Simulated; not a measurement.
# SiAsH (quintet): one geometry, many settings

What do other methods and options give for SiAsH (quintet) at this geometry, and how long do they take?

Program: an electronic-structure code, Gaussian basis. Level of theory: the settings change from run to run. These are calculated values, not measurements.

26 further runs of the same task are left out: 12 that didn't finish, 14 set aside as unsound or not needed. Runs told in other sessions of the task aren't counted.

**1. The geometry**

The geometry is a PBE0/def2-TZVP stationary point (not a proven minimum) of the parent state, kept for this charge and spin. No spin-orbit coupling is included. The filled d shell of As may be among the frozen orbitals whatever the setting's name suggests.

3 atoms, charge 0, spin multiplicity 5.

Atoms are counted from 1 here; the program's logs count them from 0.

Bond lengths: Si1–As2 2.376 Å, As2–H3 1.534 Å. Angles: Si1–As2–H3 96.9°.

**2. CCSDT/6-31G***

File in.yaml:

```yaml
crystal:
  periodic: [false, false, false]
  atoms:
    - {symbol: Si, position_ang: [0.000000, 0.027963, 1.736186]}
    - {symbol: As, position_ang: [0.000000, -0.030497, -0.639258]}
    - {symbol: H, position_ang: [0.000000, 1.487685, -0.860592]}
basis:
  gaussian: {orbitals: "6-31G*"}
magnetization: {spin_polarized: true, initial_magnetization: 4}
hamiltonian: {xc: {name: PBE}}
correlation: {method: ccsdt, electrons: outside_noble_gas}
accuracy: high
```

On the command line:

```
$ dft run in.yaml --threads 1 --pin off --events-out ev --progress --plain --max-ram 2393MiB
```

Output:

```text
Functional definition: PBE
  name "PBE"
  cite "Perdew, Burke & Ernzerhof, Phys. Rev. Lett. 77, 3865 (1996) doi:10.1103/PhysRevLett.77.3865"
  parent pbe
  parameter kappa = 0.804
  parameter beta = 0.06672455060314922
  exchange = pbe_x(kappa = kappa, mu = beta*pi^2/3)
  correlation = pbe_c(beta = beta)
946 factors; integrals over basis functions are off by at most 4.8e-9 eV
mean field evaluation 1: about -68708.9222 eV, gradient 9.2e0 eV
mean field evaluation 2: about -68708.9177 eV, gradient 9.2e0 eV
mean field evaluation 4: about -68709.3239 eV, gradient 2.6e0 eV
mean field evaluation 8: about -68709.3965 eV, gradient 5.2e-2 eV
mean field evaluation 16: about -68709.3965 eV, gradient 1.8e-5 eV
mean field -68709.39650450 eV, -2525.0237486385 hartree, gradient 5.4e-8 eV, S^2 6.003154; 0 other end points of the search recorded, 0 dependent functions left out
19 core orbitals not correlated: weight in the atoms' cores, before any rotation towards them, 1.000 or more for the frozen orbitals, at most 0.000 for the correlated occupied ones
reference -68661.72206682 eV, -2523.2717453689 hartree; 7, 3 occupied and 30, 34 virtual orbitals, 946 factors
second order -3.56413686 eV of doubles, -0.23291376 eV of singles
cycle   1  -4.26816324 eV  change   -4.7e-1 eV  update   6.8e-2
cycle   2  -4.54809410 eV  change   -2.8e-1 eV  update   3.1e-2
cycle   3  -4.62434171 eV  change   -7.6e-2 eV  update   1.3e-2
cycle   4  -4.62608661 eV  change   -1.7e-3 eV  update   5.0e-3
cycle   5  -4.62868074 eV  change   -2.6e-3 eV  update   2.1e-3
cycle   6  -4.62865550 eV  change    2.5e-5 eV  update   9.5e-4
cycle   7  -4.62858348 eV  change    7.2e-5 eV  update   4.3e-4
cycle   8  -4.62891512 eV  change   -3.3e-4 eV  update   2.1e-4
cycle   9  -4.62894205 eV  change   -2.7e-5 eV  update   8.4e-5
cycle  10  -4.62886574 eV  change    7.6e-5 eV  update   3.9e-5
cycle  11  -4.62888880 eV  change   -2.3e-5 eV  update   1.8e-5
cycle  12  -4.62889721 eV  change   -8.4e-6 eV  update   9.1e-6
cycle  13  -4.62890015 eV  change   -2.9e-6 eV  update   3.7e-6
cycle  14  -4.62889806 eV  change    2.1e-6 eV  update   2.0e-6
cycle  15  -4.62889597 eV  change    2.1e-6 eV  update   9.2e-7
cycle  16  -4.62889588 eV  change    9.4e-8 eV  update   4.4e-7
cycle  17  -4.62889623 eV  change   -3.6e-7 eV  update   2.0e-7
cycle  18  -4.62889631 eV  change   -7.6e-8 eV  update   1.1e-7
cycle  19  -4.62889634 eV  change   -3.1e-8 eV  update   5.5e-8
cycle  20  -4.62889633 eV  change    1.1e-8 eV  update   3.3e-8
cycle  21  -4.62889632 eV  change    2.0e-9 eV  update   2.2e-8
cycle  22  -4.62889629 eV  change    3.5e-8 eV  update   2.0e-8
cycle  23  -4.62889628 eV  change    5.1e-9 eV  update   8.6e-9
cycle  24  -4.62889628 eV  change    7.5e-9 eV  update   4.3e-9
cycle  25  -4.62889628 eV  change   6.3e-10 eV  update   2.0e-9
cycle  26  -4.62889628 eV  change  -4.1e-10 eV  update  9.2e-10
Total energy: -68666.35096310 eV, -2523.4418541695 hartree
```

It took 17 s on 1 thread of Intel Xeon Platinum 8259CL at 2.50GHz, shared host; peak memory 0.25 GiB.

From the report: ⟨S²⟩ of the determinant 6.003 (pure quintet: 6.00); correlation -4.6289 eV; T1 0.019; largest double amplitude 0.08. The orbitals are Kohn-Sham ones, so correlation energy and T1 don't compare with those on Hartree-Fock orbitals.

**3. CCSD(T) on ROHF/cc-pVDZ**

File in.yaml:

```yaml
crystal:
  periodic: [false, false, false]
  atoms:
    - {symbol: Si, position_ang: [0.000000, 0.027963, 1.736186]}
    - {symbol: As, position_ang: [0.000000, -0.030497, -0.639258]}
    - {symbol: H, position_ang: [0.000000, 1.487685, -0.860592]}
basis:
  gaussian: {orbitals: cc-pVDZ}
magnetization: {spin_polarized: false, initial_magnetization: 4}
correlation: {method: ccsd_t, electrons: valence}
output: {forces: true}
```

Launched as before.

Output:

```text
Functional definition: HF
  name "HF"
  cite "Fock, Z. Phys. 61, 126 (1930) doi:10.1007/BF01340294"
  parent pbe
  exchange = exact_x
  correlation = 0
558 factors; integrals over basis functions are off by at most 1.2e-3 eV
mean field evaluation 1: about -68669.0638 eV, gradient 8.5e0 eV
mean field evaluation 2: about -68669.0828 eV, gradient 8.5e0 eV
mean field evaluation 4: about -68669.8327 eV, gradient 1.3e0 eV
mean field evaluation 8: about -68669.9343 eV, gradient 4.0e-1 eV
mean field evaluation 16: about -68669.0636 eV, gradient 8.5e0 eV
mean field evaluation 32: about -68666.3735 eV, gradient 8.2e-1 eV
mean field evaluation 64: about -68665.1883 eV, gradient 1.3e1 eV
mean field evaluation 96: about -68667.0166 eV, gradient 3.0e-1 eV
mean field -68669.94557182 eV, -2523.5739536035 hartree, gradient 2.6e-6 eV, S^2 6.000000; 1 other end points of the search recorded, 0 dependent functions left out
determinant -68669.94557182 eV, -2523.5739536035 hartree, with singles and doubles -68675.06218561 eV, -2523.7619856922 hartree
determinant -68667.01459601 eV, -2523.4662422294 hartree, with singles and doubles -68672.00595937 eV, -2523.6496714493 hartree
14 core orbitals not correlated: weight in the atoms' cores, before any rotation towards them, 1.000 or more for the frozen orbitals, at most 0.000 for the correlated occupied ones
reference -68669.94557182 eV, -2523.5739536035 hartree; 12, 8 occupied and 24, 28 virtual orbitals, 558 factors
second order -4.16436127 eV of doubles, -0.09139907 eV of singles
cycle   1  -5.11608428 eV  change    5.3e-4 eV  update   1.5e-3
cycle   2  -5.11619433 eV  change   -1.1e-4 eV  update   1.1e-3
cycle   3  -5.11580285 eV  change    3.9e-4 eV  update   3.8e-4
cycle   4  -5.11588628 eV  change   -8.3e-5 eV  update   2.3e-4
cycle   5  -5.11623865 eV  change   -3.5e-4 eV  update   8.1e-5
cycle   6  -5.11633196 eV  change   -9.3e-5 eV  update   3.6e-5
cycle   7  -5.11632957 eV  change    2.4e-6 eV  update   1.4e-5
cycle   8  -5.11633036 eV  change   -7.9e-7 eV  update   3.5e-6
cycle   9  -5.11633230 eV  change   -1.9e-6 eV  update   1.5e-6
cycle  10  -5.11633368 eV  change   -1.4e-6 eV  update   5.3e-7
perturbative correction -0.17010560 eV, -0.0062512655 hartree
the calculation of the forces begins
Total energy: -68675.23201110 eV, -2523.7682266637 hartree
Atom 0 at     0.000000     0.027963     1.736186 Å, force     0.000000     0.022824     1.557725 eV/Å
Atom 1 at     0.000000    -0.030497    -0.639258 Å, force    -0.000000    -0.044787    -1.530252 eV/Å
Atom 2 at     0.000000     1.487685    -0.860592 Å, force     0.000000     0.021963    -0.027473 eV/Å
Dipole moment:    -0.000000     0.052647    -0.309128 e Å
```

Run time: 11 s. Hardware: 1 thread of Intel Xeon Platinum 8259CL at 2.50GHz, shared host.

From the report: correlation -5.2864 eV; T1 0.027; largest double amplitude 0.07.

**4. BCCD on ROHF/cc-pVDZ**

in.yaml, as its differences from that of step 3:

```diff
@@ -9,3 +9,4 @@
 magnetization: {spin_polarized: false, initial_magnetization: 4}
-correlation: {method: ccsd_t, electrons: valence}
+hamiltonian: {pseudopotentials: {relativity: scalar}}
+correlation: {method: bccd, electrons: outside_noble_gas}
 output: {forces: true}
```

Launched as before.

Output:

```text
Functional definition: HF
  name "HF"
  cite "Fock, Z. Phys. 61, 126 (1930) doi:10.1007/BF01340294"
  parent pbe
  exchange = exact_x
  correlation = 0
559 factors; integrals over basis functions are off by at most 1.2e-3 eV
mean field evaluation 1: about -69211.8639 eV, gradient 8.5e0 eV
mean field evaluation 2: about -69211.8821 eV, gradient 8.5e0 eV
mean field evaluation 4: about -69212.6258 eV, gradient 1.3e0 eV
mean field evaluation 8: about -69212.7167 eV, gradient 3.8e-1 eV
mean field evaluation 16: about -69211.8637 eV, gradient 8.5e0 eV
mean field evaluation 32: about -69209.1041 eV, gradient 7.2e-1 eV
mean field evaluation 64: about -69207.9241 eV, gradient 1.3e1 eV
mean field evaluation 96: about -69209.7077 eV, gradient 1.5e-1 eV
mean field -69212.72802364 eV, -2543.5208407967 hartree, gradient 3.1e-6 eV, S^2 6.000000; 1 other end points of the search recorded, 0 dependent functions left out
determinant -69212.72802364 eV, -2543.5208407967 hartree, with singles and doubles -69217.40670004 eV, -2543.6927789831 hartree
determinant -69209.70763277 eV, -2543.4098434794 hartree, with singles and doubles -69214.26853364 eV, -2543.5774534950 hartree
19 core orbitals not correlated: weight in the atoms' cores, before any rotation towards them, 1.000 or more for the frozen orbitals, at most 0.000 for the correlated occupied ones
reference -69212.72802364 eV, -2543.5208407967 hartree; 7, 3 occupied and 24, 28 virtual orbitals, 559 factors
second order -3.70334113 eV of doubles, -0.08902757 eV of singles
cycle   1  -4.68882596 eV  change   -1.0e-2 eV  update   1.4e-2
cycle   2  -4.68408862 eV  change    4.7e-3 eV  update   5.5e-3
cycle   3  -4.68104019 eV  change    3.0e-3 eV  update   3.6e-3
cycle   4  -4.68184146 eV  change   -8.0e-4 eV  update   2.0e-3
cycle   5  -4.68261170 eV  change   -7.7e-4 eV  update   7.3e-4
cycle   6  -4.68264164 eV  change   -3.0e-5 eV  update   2.9e-4
cycle   7  -4.68272788 eV  change   -8.6e-5 eV  update   1.2e-4
cycle   8  -4.68272409 eV  change    3.8e-6 eV  update   4.5e-5
cycle   9  -4.68271647 eV  change    7.6e-6 eV  update   1.8e-5
cycle  10  -4.68271308 eV  change    3.4e-6 eV  update   7.3e-6
cycle  11  -4.68271080 eV  change    2.3e-6 eV  update   2.6e-6
cycle  12  -4.68271116 eV  change   -3.6e-7 eV  update   9.1e-7
the calculation of the forces begins
Total energy: -69217.41073480 eV, -2543.6929272577 hartree
Relativity: scalar
Atom 0 at     0.000000     0.027963     1.736186 Å, force    -0.000000     0.029511     1.599041 eV/Å
Atom 1 at     0.000000    -0.030497    -0.639258 Å, force     0.000000     0.005715    -1.588777 eV/Å
Atom 2 at     0.000000     1.487685    -0.860592 Å, force    -0.000000    -0.035227    -0.010264 eV/Å
Dipole moment:    -0.000000     0.045838    -0.315199 e Å
```

Run time: 6.5 s. Hardware: 1 thread of Intel Xeon Platinum 8259CL at 2.50GHz, shared host.

From the report: correlation -4.6827 eV; largest double amplitude 0.07.

**5. MRCISD+Q(6,8)/6-31G**

in.yaml, as its differences from that of step 4:

```diff
@@ -7,6 +7,6 @@
 basis:
-  gaussian: {orbitals: cc-pVDZ}
+  gaussian: {orbitals: 6-31G}
 magnetization: {spin_polarized: false, initial_magnetization: 4}
 hamiltonian: {pseudopotentials: {relativity: scalar}}
-correlation: {method: bccd, electrons: outside_noble_gas}
-output: {forces: true}
+correlation: {method: fic_mrcisd_q, electrons: outside_noble_gas, active_space: {window: {electrons: 6, orbitals: 8}}}
+accuracy: high
```

The command is unchanged.

Output:

```text
Functional definition: HF
  name "HF"
  cite "Fock, Z. Phys. 61, 126 (1930) doi:10.1007/BF01340294"
  parent pbe
  exchange = exact_x
  correlation = 0
756 factors; integrals over basis functions are off by at most 4.8e-9 eV
mean field evaluation 1: about -69210.8770 eV, gradient 9.9e0 eV
mean field evaluation 2: about -69210.8843 eV, gradient 1.0e1 eV
mean field evaluation 4: about -69211.6925 eV, gradient 1.6e0 eV
mean field evaluation 8: about -69211.7528 eV, gradient 3.5e-1 eV
mean field evaluation 16: about -69211.7657 eV, gradient 2.3e-8 eV
mean field -69211.76574707 eV, -2543.4854777849 hartree, gradient 2.3e-8 eV, S^2 6.000000; 0 other end points of the search recorded, 0 dependent functions left out
reference -69211.76574707 eV, -2543.4854777849 hartree; 26, 22 occupied and 18, 22 virtual orbitals, 756 factors
state -69212.36835623 eV, -2543.5076232631 hartree
contracted CI cycle   1: correlation 0.00000000 eV, 0.0000000000 hartree, residual 8.28e0 eV
contracted CI cycle   2: correlation -1.47919968 eV, -0.0543595855 hartree, residual 1.86e0 eV
contracted CI cycle   3: correlation -1.57155713 eV, -0.0577536592 hartree, residual 6.59e-1 eV
contracted CI cycle   4: correlation -1.58285323 eV, -0.0581687834 hartree, residual 2.61e-1 eV
contracted CI cycle   5: correlation -1.58456846 eV, -0.0582318169 hartree, residual 1.03e-1 eV
contracted CI cycle   6: correlation -1.58481330 eV, -0.0582408146 hartree, residual 3.54e-2 eV
contracted CI cycle   7: correlation -1.58484218 eV, -0.0582418758 hartree, residual 1.21e-2 eV
contracted CI cycle   8: correlation -1.58484570 eV, -0.0582420054 hartree, residual 4.45e-3 eV
contracted CI cycle   9: correlation -1.58484618 eV, -0.0582420227 hartree, residual 1.72e-3 eV
contracted CI cycle  10: correlation -1.58484625 eV, -0.0582420253 hartree, residual 6.35e-4 eV
contracted CI cycle  11: correlation -1.58484626 eV, -0.0582420257 hartree, residual 2.34e-4 eV
contracted CI cycle  12: correlation -1.58484626 eV, -0.0582420257 hartree, residual 9.38e-5 eV
contracted CI cycle  13: correlation -1.58484626 eV, -0.0582420257 hartree, residual 3.78e-5 eV
contracted CI cycle  14: correlation -1.58484626 eV, -0.0582420257 hartree, residual 1.48e-5 eV
contracted CI cycle  15: correlation -1.58484626 eV, -0.0582420257 hartree, residual 5.62e-6 eV
contracted CI cycle  16: correlation -1.58484626 eV, -0.0582420257 hartree, residual 2.03e-6 eV
state -69212.36835623 eV, -2543.5076232631 hartree; corrected -69214.04367955 eV, -2543.5691902595 hartree
Total energy: -69214.04367955 eV, -2543.5691902595 hartree
Relativity: scalar
```

Run time: 9 s. Hardware: 1 thread of Intel Xeon Platinum 8259CL at 2.50GHz, shared host.

From the report: 216 determinants; active occupations 1.96, 1.00, 1.00, 1.00, 1.00, 0.03, 0.00, 0.00.

**6. The runs in one table**

| level | correlated | functions | energy (eV) | time |
| --- | --- | --- | --- | --- |
| CCSDT/6-31G* (on PBE orbitals) | outside noble gas | 56 | -68666.3510 | 17 s |
| CCSD(T) on ROHF/cc-pVDZ | valence | 50 | -68675.2320 | 11 s |
| BCCD on ROHF/cc-pVDZ (relativity set) | outside noble gas | 50 | -69217.4107 | 6.5 s |
| MRCISD+Q(6,8)/6-31G (relativity set) | outside noble gas | 44 | -69214.0437 | 9 s |

**7. What came out**

| quantity | value |
| --- | --- |
| runs | 4 |
| quickest | BCCD on ROHF/cc-pVDZ (relativity set), 6.5 s |
| slowest | CCSDT/6-31G* (on PBE orbitals), 17 s |

Total energies in different bases, with other cores or another treatment of relativity can't be set against each other. «valence» and «outside noble gas» are the program's key words; the logs give how many orbitals each freezes, and for Ga to Kr the 3d shell needn't follow the word's plain sense. CCSDT/6-31G* (on PBE orbitals) took 3 times as long as BCCD on ROHF/cc-pVDZ (relativity set); the jobs differ in more than the method.
